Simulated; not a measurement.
# ScFeGe (P-62m): relaxation of cell and ions from a Python script

What cell does ScFeGe (P-62m) relax to? The task is a relaxation of cell and ions, for ScFeGe (P-62m).

Computed with an electronic-structure code through its Python package. Level of theory: DFT PBEsol, plane waves, PAW.

## Step 1: The structure

The structure is hexagonal, space group P-62m (No. 189). The conventional cell has a = 6.585 Å, b = 6.585 Å, c = 3.952 Å, α = 90.00°, β = 90.00°, γ = 120.00°. Around Sc (site symmetry m2m) lie 5 Ge at 2.74 to 2.80 Å and 6 Fe at 3.06 to 3.09 Å. Fe (site symmetry m2m) has 4 Ge at 2.49 to 2.61 Å and 2 Fe at 2.62 Å in its first shell of neighbours. Ge (site symmetry -62m) has 6 Fe at 2.49 Å and 3 Sc at 2.74 Å in its first shell of neighbours. Ge (site symmetry -6) is surrounded by 3 Fe at 2.61 Å and 6 Sc at 2.80 Å.

No structure file is read: the coordinates are typed or built in the script.

## Step 2: Script

vcrelax_scfege.py

```python
'''Cell relaxation of ScFeGe.'''

import argparse
import logging
import sys
import warnings

import dft as az
from ase import Atoms
from ase.data import atomic_numbers
from ase.io import write
import matplotlib.pyplot as plt
import numpy as np
import spglib

logging.basicConfig(stream=sys.stdout, format='[%(levelname)s] %(message)s')
logger = logging.getLogger('calc')
logger.setLevel(logging.INFO)

parser = argparse.ArgumentParser(description='Cell relaxation of ScFeGe.')
parser.add_argument('--xc', default='pbesol', help='exchange-correlation functional')
parser.add_argument('--ecut', type=float, required=True, help='plane-wave cutoff (eV)')
parser.add_argument('--filling', required=True, help='how the bands are filled')
parser.add_argument('--sigma', type=float, required=True, help='smearing width (eV)')
parser.add_argument('--mesh', type=int, nargs=3, required=True, help='k-point sampling')
parser.add_argument('--force-tol', type=float, required=True, help='force threshold (eV/A)')
args = parser.parse_args()

def edges_and_angles(cell):
    cell = np.asarray(cell)
    a, b, c = np.linalg.norm(cell, axis=1)
    cosines = cell[1] @ cell[2] / (b * c), cell[0] @ cell[2] / (a * c), cell[0] @ cell[1] / (a * b)
    return (a, b, c, *np.degrees(np.arccos(cosines)))


def main() -> None:
    warnings.simplefilter('ignore', az.DeckWarning)

    structure = (
        az.Lattice.of((6.585201, 0.0, 0.0), (-3.2926, 5.702951, 0.0), (0.0, 0.0, 3.951674))
        .atom('Sc', (0.583969, 0.0, 0.5))
        .atom('Sc', (0.416031, 0.416031, 0.5))
        .atom('Sc', (0.0, 0.583969, 0.5))
        .atom('Fe', (0.229491, 0.0, 0.0))
        .atom('Fe', (0.770509, 0.770509, 0.0))
        .atom('Fe', (0.0, 0.229491, 0.0))
        .atom('Ge', (0.0, 0.0, 0.5))
        .atom('Ge', (1 / 3, 2 / 3, 0.0))
        .atom('Ge', (2 / 3, 1 / 3, 0.0))
        .moments(Fe=2.4)
    )

    # shape and ions at fixed volume
    job = (
        structure.calculation()
        .spin('collinear')
        .functional(args.xc)
        .basis(args.ecut)
        .occupations(args.filling, width=args.sigma)
        .kpoints(*args.mesh)
        .pseudopotentials('paw')
        .relax(force_tolerance=args.force_tol, fix_cell=['volume'])
    )
    steps = []


    def follow(event):
        if event['event'] != 'relax_step':
            return
        row = event['data']
        steps.append(row)
        logger.info(f'step {row["step"]:3d}  E = {row["lagrangian_ev"]:.5f} eV  largest force component = {row["allowed_force_max_ev_ang"]:.4f} eV/A  P = {row["pressure_gpa"]:.3f} GPa')


    res = job.session().plan(threads=1).execute(on_event=follow)
    summary = res.report

    first, last = steps[0], steps[-1]
    symbols = [site.symbol for site in res.lattice.sites]
    logger.info(f'energy gained {first["lagrangian_ev"] - last["lagrangian_ev"]:.4f} eV in {len(steps) - 1} steps')
    for label, vectors in (('before', first['cell_ang']), ('after', res.lattice.cell_ang)):
        print(label, 'a b c (A) {:.4f} {:.4f} {:.4f}  angles {:.2f} {:.2f} {:.2f}'.format(*edges_and_angles(vectors)), f' V = {abs(np.linalg.det(vectors)):.3f} A^3')
    print('final stress xx yy zz (GPa, compression positive):', np.round(np.diag(summary['stress_gpa']), 3) + 0.0)

    logger.info('atom   start x y z (A)              end x y z (A)')
    for symbol, a, b in zip(symbols, first['positions_ang'], last['positions_ang']):
        print(f'{symbol:3s}', ' '.join(f'{v:8.4f}' for v in a), '  ', ' '.join(f'{v:8.4f}' for v in b))

    relaxed = Atoms(symbols, positions=[site.position_ang for site in res.lattice.sites], cell=res.lattice.cell_ang, pbc=True)
    write('relaxed.cif', relaxed, format='cif')

    fig, (top, bottom) = plt.subplots(2, 1, sharex=True, figsize=(4.5, 4))
    top.plot([s['lagrangian_ev'] - last['lagrangian_ev'] for s in steps], 'o-')
    top.set_ylabel('E - E(final) (eV)')
    bottom.semilogy([max(s['allowed_force_max_ev_ang'], 1e-6) for s in steps], 's-')
    bottom.set(xlabel='step', ylabel='largest force (eV/A)')
    fig.tight_layout()
    fig.savefig('relax.png', dpi=100)

    fractions = [site.position_frac for site in res.lattice.sites]
    numbers = [atomic_numbers[s] for s in symbols]
    for tolerance in (1e-3, 1e-2, 1e-1):
        print(f'space group at {tolerance} A:', spglib.get_spacegroup((res.lattice.cell_ang, fractions, numbers), symprec=tolerance))

    logger.info('%-22s %14.5f eV' % ('F = E - TS', summary['free_energy_ev']))
    logger.info('%-22s %14.5f eV' % ('E', summary['internal_energy_ev']))
    logger.info('%-22s %14.5f eV' % ('Harris-Foulkes', summary['harris_foulkes_ev']))
    logger.info('%-22s %14.5f eV' % ('Fermi level', summary['fermi_energy_ev']))

    print('site moments (muB):', [round(m, 2) for m in summary['site_moments_mub']])
    print('electrons up, down:', [round(n, 3) for n in summary['spin_occupation_sums']])


if __name__ == '__main__':
    main()
```

## Step 3: What the engine is handed

The package turns the script's settings into the engine's input:

```yaml
crystal:
  lattice:
    - [6.585201, 0.0, 0.0]
    - [-3.2926, 5.702951, 0.0]
    - [0.0, 0.0, 3.951674]
  atoms:
    - { symbol: Sc, position: [0.583969, 0.0, 0.5] }
    - { symbol: Sc, position: [0.416031, 0.416031, 0.5] }
    - { symbol: Sc, position: [0.0, 0.583969, 0.5] }
    - { symbol: Fe, position: [0.229491, 0.0, 0.0] }
    - { symbol: Fe, position: [0.770509, 0.770509, 0.0] }
    - { symbol: Fe, position: [0.0, 0.229491, 0.0] }
    - { symbol: Ge, position: [0.0, 0.0, 0.5] }
    - { symbol: Ge, position: [0.3333333333333333, 0.6666666666666666, 0.0] }
    - { symbol: Ge, position: [0.6666666666666666, 0.3333333333333333, 0.0] }
basis:
  ecutwfc: 510.0
kpoints:
  mp_grid:
    grid: [5, 5, 7]
hamiltonian:
  xc: pbesol
  pseudopotentials:
    kind: paw
magnetization:
  spin_polarized: true
  per_species:
    Fe: 2.4
scf:
  occupations:
    method: fermi_dirac
    width: 0.05
relax:
  f_tol: 0.02
  cell:
    fix: [volume]
```

## Step 4: Running it

The run is started by

```console
$ python vcrelax_scfege.py --ecut 510.0 --filling fermi_dirac --sigma 0.05 --mesh 5 5 7 --force-tol 0.02
```

What it wrote:

```text
[INFO] step   1  E = -32446.37318 eV  largest force component = 0.2323 eV/A  P = -7.630 GPa
[INFO] step   2  E = -32446.39131 eV  largest force component = 0.2068 eV/A  P = -7.703 GPa
[INFO] step   3  E = -32446.40352 eV  largest force component = 0.0136 eV/A  P = -7.403 GPa
[INFO] step   4  E = -32446.40426 eV  largest force component = 0.0121 eV/A  P = -7.456 GPa
[INFO] step   5  E = -32446.40428 eV  largest force component = 0.0122 eV/A  P = -7.456 GPa
[INFO] energy gained 0.0311 eV in 4 steps
before a b c (A) 6.5852 6.5852 3.9517  angles 90.00 90.00 120.00  V = 148.405 A^3
after a b c (A) 6.5267 6.5267 4.0229  angles 90.00 90.00 120.00  V = 148.405 A^3
final stress xx yy zz (GPa, compression positive): [-7.448 -7.448 -7.472]
[INFO] atom   start x y z (A)              end x y z (A)
Sc    3.8456  -0.0000   1.9758      3.7732  -0.0000   2.0114
Sc    1.3698   2.3726   1.9758      1.3768   2.3846   2.0114
Sc   -1.9228   3.3303   1.9758     -1.8866   3.2676   2.0114
Fe    1.5112  -0.0000   0.0000      1.4529  -0.0000   0.0000
Fe    2.5370   4.3942   0.0000      2.5369   4.3940  -0.0000
Fe   -0.7556   1.3088   0.0000     -0.7264   1.2582  -0.0000
Ge    0.0000   0.0000   1.9758     -0.0000  -0.0000   2.0114
Ge    0.0000   3.8020   0.0000      0.0000   3.7682  -0.0000
Ge    3.2926   1.9010   0.0000      3.2633   1.8841  -0.0000
space group at 0.001 A: P-62m (189)
space group at 0.01 A: P-62m (189)
space group at 0.1 A: P-62m (189)
[INFO] F = E - TS               -32446.40428 eV
[INFO] E                        -32446.32923 eV
[INFO] Harris-Foulkes           -32446.40428 eV
[INFO] Fermi level                  13.01894 eV
site moments (muB): [-0.09, -0.09, -0.09, 2.08, 2.08, 2.08, -0.03, -0.02, -0.02]
electrons up, down: [64.394, 58.606]
```

Wall time 2.9 min (1 thread of Intel Xeon 6975P-C (Granite Rapids), shared host); peak memory 1 GiB.

relaxed.cif, as written:

```cif
data_image0
_chemical_formula_structural       Sc3Fe3Ge3
_chemical_formula_sum              "Sc3 Fe3 Ge3"
_cell_length_a       6.526664022924831
_cell_length_b       6.526664022924831
_cell_length_c       4.022875940420204
_cell_angle_alpha    90.0
_cell_angle_beta     90.0
_cell_angle_gamma    119.99999999999999

_space_group_name_H-M_alt    "P 1"
_space_group_IT_number       1

loop_
  _space_group_symop_operation_xyz
  'x, y, z'

loop_
  _atom_site_type_symbol
  _atom_site_label
  _atom_site_symmetry_multiplicity
  _atom_site_fract_x
  _atom_site_fract_y
  _atom_site_fract_z
  _atom_site_occupancy
  Sc  Sc1       1.0  0.5781134772932489  0.0  0.5  1.0000
  Sc  Sc2       1.0  0.42188652270675087  0.4218865227067508  0.5  1.0000
  Sc  Sc3       1.0  0.9999999999999999  0.5781134772932488  0.5  1.0000
  Fe  Fe1       1.0  0.22260362565027408  0.0  2.1237362529903918e-19  1.0000
  Fe  Fe2       1.0  0.777396374349726  0.777396374349726  0.0  1.0000
  Fe  Fe3       1.0  0.0  0.2226036256502741  0.0  1.0000
  Ge  Ge1       1.0  0.0  0.0  0.5  1.0000
  Ge  Ge2       1.0  0.33333333333333326  0.6666666666666666  0.0  1.0000
  Ge  Ge3       1.0  0.6666666666666665  0.3333333333333333  3.3512118718984057e-34  1.0000
```

## Step 5: Size and end state of the run

The report of the run holds:

```tsv
item	value
SCF cycles in all	54
k-points solved	20
plane waves	3843
bands	79
valence electrons	123
free energy (eV)	-32446.40428
Fermi level (eV)	13.019
pressure (GPa; positive when compressed)	-7.46
```

## Step 6: The relaxation, step by step

The steps of the relaxation:

```
step  energy from step 1 (eV/cell)  largest force component (eV/Å)  pressure (GPa)  volume (Å³)
   1                        0.0000                          0.2323           -7.63       148.41
   2                       -0.0181                          0.2068           -7.70       148.41
   3                       -0.0303                          0.0136           -7.40       148.41
   4                       -0.0311                          0.0121           -7.46       148.41
   5                       -0.0311                          0.0122           -7.46       148.41
```

Step 1 is the start. Step 5 repeats the geometry before it on a plane-wave basis chosen anew for that cell, so its energy need not be comparable with the rows above.

|  | before | after | change |
| --- | --- | --- | --- |
| a (Å) | 6.585 | 6.527 | -0.9 % |
| b (Å) | 6.585 | 6.527 | -0.9 % |
| c (Å) | 3.952 | 4.023 | +1.8 % |
| volume (Å³/atom) | 16.49 | 16.49 | 0.0 % |
| shortest distance (Å) | 2.488 | 2.481 | -0.3 % |
| space group (0.01 Å) | P-62m | P-62m | same |

Forces and stress were held to the start's 12 operations: a distortion of lower symmetry was not tested.

## Step 7: What came out

| quantity | value |
| --- | --- |
| free energy | -32446.4043 eV (-3605.1560 eV/atom) |
| moment, net / absolute | 5.79 / 7.26 μB per cell |
| moves of the relaxation | 3 |
| energy gained (ahead of the last change of basis) | 3.5 meV/atom |
| last largest force component | 0.0122 eV/Å |
| relaxed conventional cell | a = 6.527 Å, b = 6.527 Å, c = 4.023 Å, α = 90.00°, β = 90.00°, γ = 120.00° |
| space group at the end | P-62m |

In words: What to keep in mind:
- Part of the cell is held or a pressure is applied, so the end point needn't be the zero-pressure lattice.
- The mesh is modest for a metal, so energies can be off by several to tens of meV an atom and pressures by half a GPa or more; differences at equal mesh fare better.
- Only differences from the Fermi energy are physical; the zero of the scale is a convention.
- Energies along a relaxation are free energies. 
- The structure comes from a database of computed cells and needn't be a stable or known phase.
